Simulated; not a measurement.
# Excited configurations of Tc

Aim: excitation energies and quantum defects of the outer electron of Tc, by total-energy differences.

Method: scalar-relativistic Kohn-Sham, PBE, spin-polarised, spherical densities, finite nucleus; open shells are filled with parallel spins first. Code: a radial shooting solver on a logarithmic mesh, Libxc functionals.

## Step 1: Starting point

| Property | Result |
| --- | --- |
| element | technetium (Z = 43) |
| charge | 0 |
| electrons | 43 |
| configuration | [Kr] 4d5 5s2 |
| nuclear rms radius | 4.4112 fm |

The outer shells:

Tc
```
[Kr] core
4d [↑ ][↑ ][↑ ][↑ ][↑ ]
5s [↑↓]
```

## Step 2: Ground configuration: [Kr] 4d5 5s2

Input:

```text
Z 43
configuration [Kr] 4d5 5s2
relativity scalar-relativistic
functional pbe,pbe
spin polarised
nucleus finite rms 4.4112 fm
c 137.035999084
```

## Step 3: The ion: [Kr] 4d5 5s1

Changes since step 2:

```diff
@@ -1,3 +1,3 @@
 Z 43
-configuration [Kr] 4d5 5s2
+configuration [Kr] 4d5 5s1
 relativity scalar-relativistic
```

## Step 4: Outer electron in 4f: [Kr] 4d5 5s1 4f1

Changes since step 3:

```diff
@@ -1,3 +1,3 @@
 Z 43
-configuration [Kr] 4d5 5s1
+configuration [Kr] 4d5 5s1 4f1
 relativity scalar-relativistic
```

## Step 5: Outer electron in 5p: [Kr] 4d5 5s1 5p1

Input:

```text
Z 43
configuration [Kr] 4d5 5s1 5p1
relativity scalar-relativistic
functional pbe,pbe
spin polarised
nucleus finite rms 4.4112 fm
c 137.035999084
```

## Step 6: Outer electron in 5d: [Kr] 4d5 5s1 5d1

Input:

```text
Z 43
configuration [Kr] 4d5 5s1 5d1
relativity scalar-relativistic
functional pbe,pbe
spin polarised
nucleus finite rms 4.4112 fm
c 137.035999084
```

## Step 7: Outer electron in 6s: [Kr] 4d5 5s1 6s1

Input:

```text
Z 43
configuration [Kr] 4d5 5s1 6s1
relativity scalar-relativistic
functional pbe,pbe
spin polarised
nucleus finite rms 4.4112 fm
c 137.035999084
```

## Step 8: Outer electron in 6p: [Kr] 4d5 5s1 6p1

Input:

```text
Z 43
configuration [Kr] 4d5 5s1 6p1
relativity scalar-relativistic
functional pbe,pbe
spin polarised
nucleus finite rms 4.4112 fm
c 137.035999084
```

## Step 9: Outer electron in 6d: [Kr] 4d5 5s1 6d1

Input:

```text
Z 43
configuration [Kr] 4d5 5s1 6d1
relativity scalar-relativistic
functional pbe,pbe
spin polarised
nucleus finite rms 4.4112 fm
c 137.035999084
```

## Step 10: Outer electron in 6f: [Kr] 4d5 5s1 6f1

Input:

```text
Z 43
configuration [Kr] 4d5 5s1 6f1
relativity scalar-relativistic
functional pbe,pbe
spin polarised
nucleus finite rms 4.4112 fm
c 137.035999084
```

## Step 11: Outer electron in 7s: [Kr] 4d5 5s1 7s1

Input:

```text
Z 43
configuration [Kr] 4d5 5s1 7s1
relativity scalar-relativistic
functional pbe,pbe
spin polarised
nucleus finite rms 4.4112 fm
c 137.035999084
```

## Step 12: Outer electron in 7p: [Kr] 4d5 5s1 7p1

Input:

```text
Z 43
configuration [Kr] 4d5 5s1 7p1
relativity scalar-relativistic
functional pbe,pbe
spin polarised
nucleus finite rms 4.4112 fm
c 137.035999084
```

## Step 13: Outer electron in 7d: [Kr] 4d5 5s1 7d1

Input:

```text
Z 43
configuration [Kr] 4d5 5s1 7d1
relativity scalar-relativistic
functional pbe,pbe
spin polarised
nucleus finite rms 4.4112 fm
c 137.035999084
```

## Step 14: Outer electron in 7f: [Kr] 4d5 5s1 7f1

Input:

```text
Z 43
configuration [Kr] 4d5 5s1 7f1
relativity scalar-relativistic
functional pbe,pbe
spin polarised
nucleus finite rms 4.4112 fm
c 137.035999084
```

What does the calculation give? Wanted: for each run, outer orbital; excitation; binding; n*; quantum defect; <r>.

**Answer**, as computed:

```csv
outer orbital,excitation (eV),binding (eV),n*,quantum defect,<r> (bohr)
4f,5.894,0.972,3.741,0.259,16.46
5p,2.034,4.832,1.678,3.322,4.298
5d,5.142,1.724,2.809,2.191,9.692
6s,4.252,2.614,2.281,3.719,8.514
6p,4.953,1.913,2.667,3.333,10.81
6d,5.764,1.102,3.514,2.486,18.05
6f,6.363,0.504,5.198,0.802,41.46
7s,5.458,1.408,3.109,3.891,16.20
7p,5.759,1.107,3.506,3.494,19.75
7d,6.131,0.736,4.300,2.700,29.00
```

**Reading.** Binding is E(ion) − E, and n* = 1/√(2·binding) in atomic units. The Δ-SCF energy to the ion that was run is 6.866 eV (NIST's first ionisation energy, to the ion's ground state: 7.119 eV, measured). Mean quantum defects: f 0.53, p 3.38, d 2.46, s 3.81. They fall with l, since high-l orbitals stay out of the core. Self-interaction in the functional shifts them, so they are the method's values and not measured ones. Open shells are spherical and high-spin; term and fine-structure splittings are not resolved.

**Sources of the measured values.**

From NIST: ionisation energy of Tc 7.11938 eV.

Time and hardware: 13 timed runs behind this (1 unconverged or failed) lasted 0.24 to 2.5 s of wall time each (median 0.38 s), on one thread (processor not recorded).
